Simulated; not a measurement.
# C₂H₃AlO (SMILES OC#[C][AlH2]): single points off equilibrium

How do the functionals fare away from a minimum? The structure is a structure displaced at random from a GFN2-xTB minimum.

The runs use an electronic-structure code, Gaussian basis; single points in def2-TZVPP.

Correlated methods freeze the cores.

## (1) The system as given

SMILES `OC#[C][AlH2]`, 7 atoms, charge 0, spin multiplicity 1.

Atoms are counted from 1 here; the program's logs count them from 0.

Bond lengths: O1–C2 1.319 Å, O1–H5 0.788 Å, C2–C3 1.205 Å, C3–Al4 2.052 Å, Al4–H6 1.570 Å, Al4–H7 1.596 Å. Angles: C2–O1–H5 110.9°, O1–C2–C3 172.2°, C2–C3–Al4 175.1°, C3–Al4–H6 121.9°, C3–Al4–H7 118.1°, H6–Al4–H7 119.5°.

Coordinates:

```
atom     x (Å)     y (Å)     z (Å)
  O1   1.76920  -1.59160   1.24920
  C2   0.91990  -0.86260   0.55060
  C3   0.08680  -0.14610   0.05690
 Al4  -1.27660   1.01950  -0.93940
  H5   2.49350  -1.28180   1.22260
  H6  -2.45100   1.74490  -0.19080
  H7  -1.24670   1.01600  -2.53490
```

## (2) CCSD(T)/def2-TZVPP

The input, run/in.yaml:

```yaml
crystal:
  periodic: [false, false, false]
  atoms:
    - {symbol: O, position_ang: [1.769200, -1.591600, 1.249200]}
    - {symbol: C, position_ang: [0.919900, -0.862600, 0.550600]}
    - {symbol: C, position_ang: [0.086800, -0.146100, 0.056900]}
    - {symbol: Al, position_ang: [-1.276600, 1.019500, -0.939400]}
    - {symbol: H, position_ang: [2.493500, -1.281800, 1.222600]}
    - {symbol: H, position_ang: [-2.451000, 1.744900, -0.190800]}
    - {symbol: H, position_ang: [-1.246700, 1.016000, -2.534900]}
basis:
  gaussian: {orbitals: def2-TZVPP}
correlation: {method: ccsd_t}
output: {forces: true}
```

The command line of these runs was not kept.

What it wrote:

```text
Functional definition: HF
  name "HF"
  cite "Fock, Z. Phys. 61, 126 (1930) doi:10.1007/BF01340294"
  parent pbe
  exchange = exact_x
  correlation = 0
1075 factors; integrals over basis functions are off by at most 1.3e-3 eV
mean field evaluation 1: about -10723.9591 eV, gradient 3.4e1 eV
mean field evaluation 2: about -10724.2175 eV, gradient 3.4e1 eV
mean field evaluation 4: about -10727.0059 eV, gradient 3.8e0 eV
mean field evaluation 8: about -10727.0642 eV, gradient 3.1e-1 eV
mean field evaluation 16: about -10723.9594 eV, gradient 3.4e1 eV
mean field -10727.06477086 eV, -394.2123592634 hartree, gradient 2.0e-6 eV, S^2 0.000000; 0 other end points of the search recorded, 0 dependent functions left out
8 core orbitals not correlated: weight in the atoms' cores, before any rotation towards them, 1.000 or more for the frozen orbitals, at most 0.000 for the correlated occupied ones
reference -10727.06477086 eV, -394.2123592634 hartree; 10, 10 occupied and 159, 159 virtual orbitals, 1075 factors
second order -16.42254275 eV of doubles, -0.00000000 eV of singles
cycle   1  -16.44966184 eV  change   -2.7e-2 eV  update   9.9e-2
cycle   2  -16.92372049 eV  change   -4.7e-1 eV  update   3.1e-2
cycle   3  -17.03305762 eV  change   -1.1e-1 eV  update   1.5e-2
cycle   4  -17.02721094 eV  change    5.8e-3 eV  update   4.0e-3
cycle   5  -17.02796232 eV  change   -7.5e-4 eV  update   1.7e-3
cycle   6  -17.02887447 eV  change   -9.1e-4 eV  update   4.3e-4
cycle   7  -17.02890395 eV  change   -2.9e-5 eV  update   1.5e-4
cycle   8  -17.02888663 eV  change    1.7e-5 eV  update   5.5e-5
cycle   9  -17.02890828 eV  change   -2.2e-5 eV  update   2.4e-5
cycle  10  -17.02892146 eV  change   -1.3e-5 eV  update   9.5e-6
cycle  11  -17.02891130 eV  change    1.0e-5 eV  update   4.3e-6
perturbative correction -0.75242004 eV, -0.0276509266 hartree
the calculation of the forces begins
working
Total energy: -10744.84610220 eV, -394.8658111377 hartree
Atom 0 at     1.769200    -1.591600     1.249200 Å, force   -15.742736    -6.743997     0.351799 eV/Å
Atom 1 at     0.919900    -0.862600     0.550600 Å, force     1.348330    -0.901620     1.254562 eV/Å
Atom 2 at     0.086800    -0.146100     0.056900 Å, force    -2.619368     2.250344    -1.913098 eV/Å
Atom 3 at    -1.276600     1.019500    -0.939400 Å, force     1.089205    -1.398669     0.470311 eV/Å
Atom 4 at     2.493500    -1.281800     1.222600 Å, force    15.716124     6.644842    -0.596608 eV/Å
Atom 5 at    -2.451000     1.744900    -0.190800 Å, force     0.089491     0.070362     0.151346 eV/Å
Atom 6 at    -1.246700     1.016000    -2.534900 Å, force     0.118954     0.078738     0.281687 eV/Å
Dipole moment:     0.290643     0.185954     0.007064 e Å
```

It took 99 s on 4 threads, shared host; peak memory 3.1 GiB.

## (3) PBE0-D4/def2-TZVPP

run/in.yaml: that of step 2 with these lines changed.

```diff
@@ -12,3 +12,3 @@
   gaussian: {orbitals: def2-TZVPP}
-correlation: {method: ccsd_t}
-output: {forces: true}
+hamiltonian: {xc: pbe0, dispersion: d4}
+output: {forces: true, orbitals: {seedname: orbitals}}
```

What it wrote:

```text
Functional definition: PBE0
  name "PBE0"
  cite "Adamo & Barone, J. Chem. Phys. 110, 6158 (1999) doi:10.1063/1.478522"
  cite "Perdew, Burke & Ernzerhof, Phys. Rev. Lett. 77, 3865 (1996) doi:10.1103/PhysRevLett.77.3865"
[... 1 set-up line as earlier in the session ...]
  parameter a = 0.25
  parameter kappa = 0.804
  parameter beta = 0.06672455060314922
  exchange = (1 - a)*pbe_x(kappa = kappa, mu = beta*pi^2/3) + a*exact_x
  correlation = pbe_c(beta = beta)
988 factors; their error is unknown
mean field evaluation 1: about -10750.6595 eV, gradient 5.5e1 eV
mean field evaluation 2: about -10747.7082 eV, gradient 6.1e1 eV
mean field evaluation 4: about -10756.8165 eV, gradient 3.1e0 eV
mean field evaluation 8: about -10756.8573 eV, gradient 3.0e-1 eV
mean field evaluation 16: about -10756.8574 eV, gradient 2.7e-5 eV
mean field -10756.85744246 eV, -395.3072197506 hartree, gradient 2.7e-5 eV, S^2 0.000000; 0 other end points of the search recorded, 0 dependent functions left out
the calculation of the forces begins
reference -10756.85747446 eV, -395.3072209264 hartree; 18, 18 occupied and 159, 159 virtual orbitals, 988 factors
Total energy: -10756.94476796 eV, -395.3104289035 hartree
Atom 0 at     1.769200    -1.591600     1.249200 Å, force   -16.226373    -6.238943    -0.117849 eV/Å
Atom 1 at     0.919900    -0.862600     0.550600 Å, force     1.029202    -0.657389     1.244151 eV/Å
Atom 2 at     0.086800    -0.146100     0.056900 Å, force    -1.940555     1.640520    -1.542083 eV/Å
Atom 3 at    -1.276600     1.019500    -0.939400 Å, force     1.215990    -1.481585     0.560486 eV/Å
Atom 4 at     2.493500    -1.281800     1.222600 Å, force    15.745076     6.579460    -0.556917 eV/Å
Atom 5 at    -2.451000     1.744900    -0.190800 Å, force     0.051275     0.086322     0.180822 eV/Å
Atom 6 at    -1.246700     1.016000    -2.534900 Å, force     0.125385     0.071614     0.231391 eV/Å
Dipole moment:     0.311502     0.163782     0.022324 e Å
```

Run time: 1.6 s. Hardware: 4 threads, shared host; peak memory 0.33 GiB.

## (4) wB97M-V/def2-TZVPP

run/in.yaml: that of step 3 with these lines changed.

```diff
@@ -12,3 +12,3 @@
   gaussian: {orbitals: def2-TZVPP}
-hamiltonian: {xc: pbe0, dispersion: d4}
-output: {forces: true, orbitals: {seedname: orbitals}}
+hamiltonian: {xc: {name: wB97M-V}}
+output: {forces: true}
```

The log in run was not kept; the run's report gives a total energy of -10762.982990 eV.

It took 4.5 s on 4 threads, shared host; peak memory 0.43 GiB.

## (5) r2SCAN-D4/def2-TZVPP

run/in.yaml: that of step 4 with these lines changed.

```diff
@@ -12,3 +12,3 @@
   gaussian: {orbitals: def2-TZVPP}
-hamiltonian: {xc: {name: wB97M-V}}
+hamiltonian: {xc: r2scan, dispersion: d4}
 output: {forces: true}
```

The log in run was not kept; the run's report gives a total energy of -10761.785396 eV.

Wall time 2.2 s (4 threads, shared host); peak memory 0.19 GiB.

## (6) PBE-D4/def2-TZVPP

run/in.yaml: that of step 5 with these lines changed.

```diff
@@ -12,3 +12,3 @@
   gaussian: {orbitals: def2-TZVPP}
-hamiltonian: {xc: r2scan, dispersion: d4}
+hamiltonian: {xc: pbe, dispersion: d4}
 output: {forces: true}
```

The log in run was not kept; the run's report gives a total energy of -10756.212605 eV.

It took 1.1 s on 4 threads, shared host; peak memory 0.17 GiB.

## (7) SPW92/def2-TZVPP

run/in.yaml: that of step 6 with these lines changed.

```diff
@@ -12,3 +12,3 @@
   gaussian: {orbitals: def2-TZVPP}
-hamiltonian: {xc: pbe, dispersion: d4}
+hamiltonian: {xc: lda}
 output: {forces: true}
```

The log in run was not kept; the run's report gives a total energy of -10701.647700 eV.

Run time: 0.8 s. Hardware: 4 threads, shared host; peak memory 0.17 GiB.

## (8) r2SCANh-D4/def2-TZVPP

run/in.yaml: that of step 7 with these lines changed.

```diff
@@ -12,3 +12,3 @@
   gaussian: {orbitals: def2-TZVPP}
-hamiltonian: {xc: lda}
+hamiltonian: {xc: {name: r2SCANh}, dispersion: d4}
 output: {forces: true}
```

What it wrote:

```text
Functional definition: r2SCANh
  name "r2SCANh"
  cite "Bursch, Neugebauer, Ehlert & Grimme, J. Chem. Phys. 156, 134105 (2022) doi:10.1063/5.0086040"
  cite "Furness, Kaplan, Ning, Perdew & Sun, J. Phys. Chem. Lett. 11, 8208 (2020) doi:10.1021/acs.jpclett.0c02405"
  cite "Furness, Kaplan, Ning, Perdew & Sun, J. Phys. Chem. Lett. 11, 9248 (2020) doi:10.1021/acs.jpclett.0c03077"
  parent r2scan
  parameter a = 0.1
  parameter k0 = 0.174
  parameter k1 = 0.065
  parameter a1 = 4.9479
  exchange = (1 - a)*r2scan_x(k0 = k0, k1 = k1, a1 = a1) + a*exact_x
  correlation = r2scan_c
957 factors; their error is unknown
mean field evaluation 1: about -10754.6354 eV, gradient 5.8e1 eV
mean field evaluation 2: about -10747.5440 eV, gradient 7.3e1 eV
mean field evaluation 4: about -10761.2087 eV, gradient 1.0e1 eV
mean field evaluation 8: about -10761.4611 eV, gradient 1.7e-1 eV
mean field evaluation 16: about -10761.4644 eV, gradient 4.4e-5 eV
mean field -10761.46441880 eV, -395.4765230084 hartree, gradient 1.3e-5 eV, S^2 0.000000; 0 other end points of the search recorded, 0 dependent functions left out
the calculation of the forces begins
reference -10761.46443033 eV, -395.4765234320 hartree; 18, 18 occupied and 159, 159 virtual orbitals, 957 factors
Total energy: -10761.49129523 eV, -395.4775106990 hartree
Atom 0 at     1.769200    -1.591600     1.249200 Å, force   -16.134407    -6.206518    -0.105080 eV/Å
Atom 1 at     0.919900    -0.862600     0.550600 Å, force     1.121731    -0.692141     1.261719 eV/Å
Atom 2 at     0.086800    -0.146100     0.056900 Å, force    -2.050514     1.719057    -1.588158 eV/Å
Atom 3 at    -1.276600     1.019500    -0.939400 Å, force     1.221682    -1.499676     0.559796 eV/Å
Atom 4 at     2.493500    -1.281800     1.222600 Å, force    15.627313     6.541375    -0.566544 eV/Å
Atom 5 at    -2.451000     1.744900    -0.190800 Å, force     0.091836     0.062232     0.155055 eV/Å
Atom 6 at    -1.246700     1.016000    -2.534900 Å, force     0.122360     0.075672     0.283212 eV/Å
Dipole moment:     0.332611     0.148899     0.037389 e Å
```

Run time: 2.7 s. Hardware: 4 threads, shared host; peak memory 0.34 GiB.

## (9) The levels compared

```
    method  RMS force component (eV/Å)  RMS error against CCSD(T) (eV/Å)  angle to CCSD(T) forces (°)  dipole (D)
   CCSD(T)                       5.382                         reference                    reference        1.66
   PBE0-D4                       5.388                             0.300                          3.2        1.69
   wB97M-V                       5.332                             0.389                          4.1        1.67
 r2SCAN-D4                       5.403                             0.190                          2.0        1.79
    PBE-D4                       5.542                             0.195                          1.2        1.76
     SPW92                       5.662                             0.406                          3.0        1.74
r2SCANh-D4                       5.360                             0.268                          2.9        1.76
```

Energy less the free neutral atoms in their ground states at the same level (atoms from separate runs):

Differences are taken before rounding.

```
      method                    rung  energy less atoms (eV)  from CCSD(T) (eV)
       SPW92                     LDA                 -29.451             -4.926
      PBE-D4                     GGA                 -25.999             -1.473
   r2SCAN-D4                meta-GGA                 -25.401             -0.876
     PBE0-D4                  hybrid                 -25.279             -0.754
  r2SCANh-D4                  hybrid                 -25.139             -0.614
     wB97M-V  range-separated hybrid                 -25.378             -0.853
Hartree-Fock            wavefunction                 -17.360             +7.165
         MP2            wavefunction                 -25.361             -0.836
        CCSD            wavefunction                 -23.992             +0.533
     CCSD(T)            wavefunction                 -24.525                  0
```

Cost and force error (times from a shared host):

```
    method   time  RMS force error (eV/Å)
   CCSD(T)   99 s                       0
   PBE0-D4  1.6 s                   0.300
   wB97M-V  4.5 s                   0.389
 r2SCAN-D4  2.2 s                   0.190
    PBE-D4  1.1 s                   0.195
     SPW92  0.8 s                   0.406
r2SCANh-D4  2.7 s                   0.268
```

## (10) Summary of results

```
                                  quantity                                                                                            value
energy less free atoms, CCSD(T)/def2-TZVPP                                                                                       -24.525 eV
                       RMS force component                                                             5.332 to 5.662 eV/Å over the methods
                           RMS force error  PBE0-D4 0.300, wB97M-V 0.389, r2SCAN-D4 0.190, PBE-D4 0.195, SPW92 0.406, r2SCANh-D4 0.268 eV/Å
                    HOMO and LUMO, PBE0-D4                                                                               -7.19 and -1.77 eV
                             T1 diagnostic                                                                                            0.013
```

Against CCSD(T) the functionals' energies less atoms differ by -4.926 to -0.614 eV, PBE-D4 by -1.473 eV. CCSD(T) in triple zeta still lacks some correlation energy of the bonds, so part of these gaps is its own basis error and they don't rank the functionals. The forces of r2SCAN-D4 come nearest to CCSD(T), those of SPW92 are farthest. Frozen-core CCSD(T) forces in triple zeta carry basis errors of their own, and this is one geometry, so small gaps rank nothing.
